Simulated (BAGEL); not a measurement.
# HF/def2-SVPD (density fitting with cc-pvqz-jkfit) run of CH2Br2 (SMILES BrCBr)

What is the vertical ionisation energy of CH2Br2 at HF/def2-SVPD (density fitting with cc-pvqz-jkfit)? 

The results are computed with BAGEL 1.2.2.

**What was measured.**

NIST CCCBDB quotes, for the gas: dipole moment 1.43 D.

The results are compared with them further down.

### 1 The system as given

CH2Br2: 5 atoms, total charge 0, spin state singlet. As SMILES, `BrCBr`. The shape is that of a PBE0-D4/def2-TZVP optimisation.

Bond lengths: Br1–C2 1.922 Å, C2–Br3 1.922 Å, C2–H4 1.084 Å, C2–H5 1.084 Å. Angles: Br1–C2–Br3 113.8°, Br1–C2–H4 107.8°, Br1–C2–H5 107.8°, Br3–C2–H4 107.8°, Br3–C2–H5 107.8°, H4–C2–H5 112.1°.

### 2 The energy at HF/def2-SVPD (density fitting with cc-pvqz-jkfit)

input.json

```json
{ "bagel" : [

{
  "title" : "molecule",
  "basis" : "def2-svpd.json",
  "df_basis" : "cc-pvqz-jkfit",
  "angstrom" : "true",
  "geometry" : [
    { "atom" : "Br", "xyz" : [      -0.582370,      -0.873340,       1.500320 ] },
    { "atom" : "C", "xyz" : [      -0.105050,       0.124070,      -0.071970 ] },
    { "atom" : "Br", "xyz" : [       1.613500,      -0.344140,      -0.794330 ] },
    { "atom" : "H", "xyz" : [      -0.075830,       1.173320,       0.198040 ] },
    { "atom" : "H", "xyz" : [      -0.850250,      -0.079900,      -0.832070 ] }
  ]
},

{ "title" : "hf" },

{ "title" : "print", "file" : "orbitals.molden", "orbitals" : "true" }

]}
```

The basis set def2-SVPD is read from a file made from the Basis Set Exchange's data (not shown).

Run with:

```sh
BAGEL_NUM_THREADS=1 BAGEL input.json > input.out
```

Log:

```text
* using 1 threads per process

  ===============================================================
  ===============================================================

  *** Geometry ***

  { "atom" : "Br", "xyz" : [     -1.100520,     -1.650373,      2.835194 ] },
  { "atom" : "C", "xyz" : [     -0.198516,      0.234458,     -0.136004 ] },
  { "atom" : "Br", "xyz" : [      3.049073,     -0.650330,     -1.501066 ] },
  { "atom" : "H", "xyz" : [     -0.143298,      2.217253,      0.374241 ] },
  { "atom" : "H", "xyz" : [     -1.606740,     -0.150989,     -1.572384 ] },

  Number of auxiliary basis functions:      644

  Since a DF basis is specified, we compute 2- and 3-index integrals:
    o Being stored without compression. Storage requirement is 0.072 GB

  Number of basis functions:      118
  Number of electrons      :       78

    * METHOD: MOLECULE                             0.55

  *** RHF ***

  === Nuclear Repulsion ===
   353.0052805864

      * DIIS with orbital gradients will be used.

  === RHF iteration (def2-svpd.json) ===
      0      -5183.15091329          0.00644237           0.30
      1      -5183.19462865          0.00248898           0.30
      2      -5183.19913326          0.00091950           0.30
      3      -5183.19994423          0.00022945           0.29
      4      -5183.19999058          0.00007938           0.27
      5      -5183.20000104          0.00003298           0.26
      6      -5183.20000254          0.00000570           0.27
      7      -5183.20000260          0.00000177           0.28
      8      -5183.20000260          0.00000040           0.30
      9      -5183.20000260          0.00000014           0.29
     10      -5183.20000260          0.00000005           0.30
     11      -5183.20000260          0.00000002           0.30
     12      -5183.20000260          0.00000000           0.29
    * SCF iteration converged.

    * Permanent dipole moment:
           (    0.382915,    -0.452224,     0.262303) a.u.

    * METHOD: HF                                   4.18

    * METHOD: PRINT                                0.04

  ===============================================================
```

It took 5.1 s on 1 thread of Arm Neoverse V1, shared host; peak memory 0.24 GiB.

### 3 The doublet cation, same level

calc.json

```json
{ "bagel" : [

{
  "title" : "molecule",
  "basis" : "def2-svpd.json",
  "df_basis" : "cc-pvqz-jkfit",
  "angstrom" : true,
  "geometry" : [
    { "atom" : "Br", "xyz" : [   -0.582370,   -0.873340,    1.500320 ] },
    { "atom" : "C", "xyz" : [   -0.105050,    0.124070,   -0.071970 ] },
    { "atom" : "Br", "xyz" : [    1.613500,   -0.344140,   -0.794330 ] },
    { "atom" : "H", "xyz" : [   -0.075830,    1.173320,    0.198040 ] },
    { "atom" : "H", "xyz" : [   -0.850250,   -0.079900,   -0.832070 ] }
  ]
},
{
  "title" : "uhf",
  "charge" : 1,
  "nopen" : 1
},
{
  "title" : "print",
  "file" : "orbitals.molden",
  "orbitals" : true
}

]}
```

The basis set def2-SVPD is read from a file made from the Basis Set Exchange's data (not shown).

Run with:

```sh
BAGEL_NUM_THREADS=1 BAGEL calc.json > calc.out
```

Log:

```text
* using 1 threads per process

  ===============================================================
  ===============================================================

  *** Geometry ***

  { "atom" : "Br", "xyz" : [     -1.100520,     -1.650373,      2.835194 ] },
  { "atom" : "C", "xyz" : [     -0.198516,      0.234458,     -0.136004 ] },
  { "atom" : "Br", "xyz" : [      3.049073,     -0.650330,     -1.501066 ] },
  { "atom" : "H", "xyz" : [     -0.143298,      2.217253,      0.374241 ] },
  { "atom" : "H", "xyz" : [     -1.606740,     -0.150989,     -1.572384 ] },

  Number of auxiliary basis functions:      644

  Since a DF basis is specified, we compute 2- and 3-index integrals:
    o Being stored without compression. Storage requirement is 0.072 GB

  Number of basis functions:      118
  Number of electrons      :       78

    * METHOD: MOLECULE                             0.57

  *** Open-shell HF ***

  === Nuclear Repulsion ===
   353.0052805864

      * DIIS with orbital gradients will be used.

  === UHF iteration (def2-svpd.json) ===
      0      -5182.73304014          0.01598198           0.60
      1      -5182.78922698          0.00788798           0.59
      2      -5182.79925321          0.00540547           0.56
      3      -5182.80465629          0.00103939           0.51
      4      -5182.80564768          0.00029028           0.55
      5      -5182.80578689          0.00009828           0.58
      6      -5182.80580242          0.00003974           0.58
      7      -5182.80580549          0.00001433           0.53
      8      -5182.80580666          0.00000287           0.55
      9      -5182.80580693          0.00000253           0.58
     10      -5182.80580709          0.00000293           0.56
     11      -5182.80580694          0.00000173           0.52
     12      -5182.80580700          0.00000076           0.51
     13      -5182.80580718          0.00000039           0.51
     14      -5182.80580730          0.00000024           0.50
     15      -5182.80580736          0.00000017           0.50
     16      -5182.80580738          0.00000013           0.53
     17      -5182.80580740          0.00000007           0.51
     18      -5182.80580741          0.00000007           0.52
     19      -5182.80580741          0.00000007           0.52
     20      -5182.80580741          0.00000007           0.52
     21      -5182.80580741          0.00000005           0.52
     22      -5182.80580741          0.00000003           0.51
     23      -5182.80580741          0.00000001           0.51
     24      -5182.80580741          0.00000001           0.51
    * SCF iteration converged.

    * S^2 (UHF) is 0.7627

    * Permanent dipole moment:
           (    0.445598,    -0.526324,     0.305329) a.u.

    * METHOD: UHF                                 13.85

    * METHOD: PRINT                                0.04

  ===============================================================
```

Wall time 15 s (1 thread of Arm Neoverse V1, shared host); peak memory 0.24 GiB.

### 4 Summary of results

Level: HF/def2-SVPD (density fitting with cc-pvqz-jkfit).

| quantity | value |
| --- | --- |
| singlet CH2Br2: total energy | -5183.20000 Eh |
| singlet CH2Br2: dipole moment | 1.65 D |
| singlet CH2Br2: HOMO energy | -11.10 eV |
| singlet CH2Br2: LUMO energy | 1.75 eV |
| singlet CH2Br2: HOMO–LUMO gap | 12.85 eV |
| doublet cation: total energy | -5182.80581 Eh |
| doublet cation: ⟨S²⟩ | 0.763 |
| vertical ionisation energy (to the doublet cation) | 10.727 eV |

The vertical ionisation energy comes to 10.73 eV (1035 kJ/mol). The negative HOMO energy of the first species, 11.10 eV, lies 0.38 eV above that difference. At HF/def2-SVPD: The measured dipole moment is 1.43 D (NIST CCCBDB); the computed value is 0.22 D (15 %) too high.
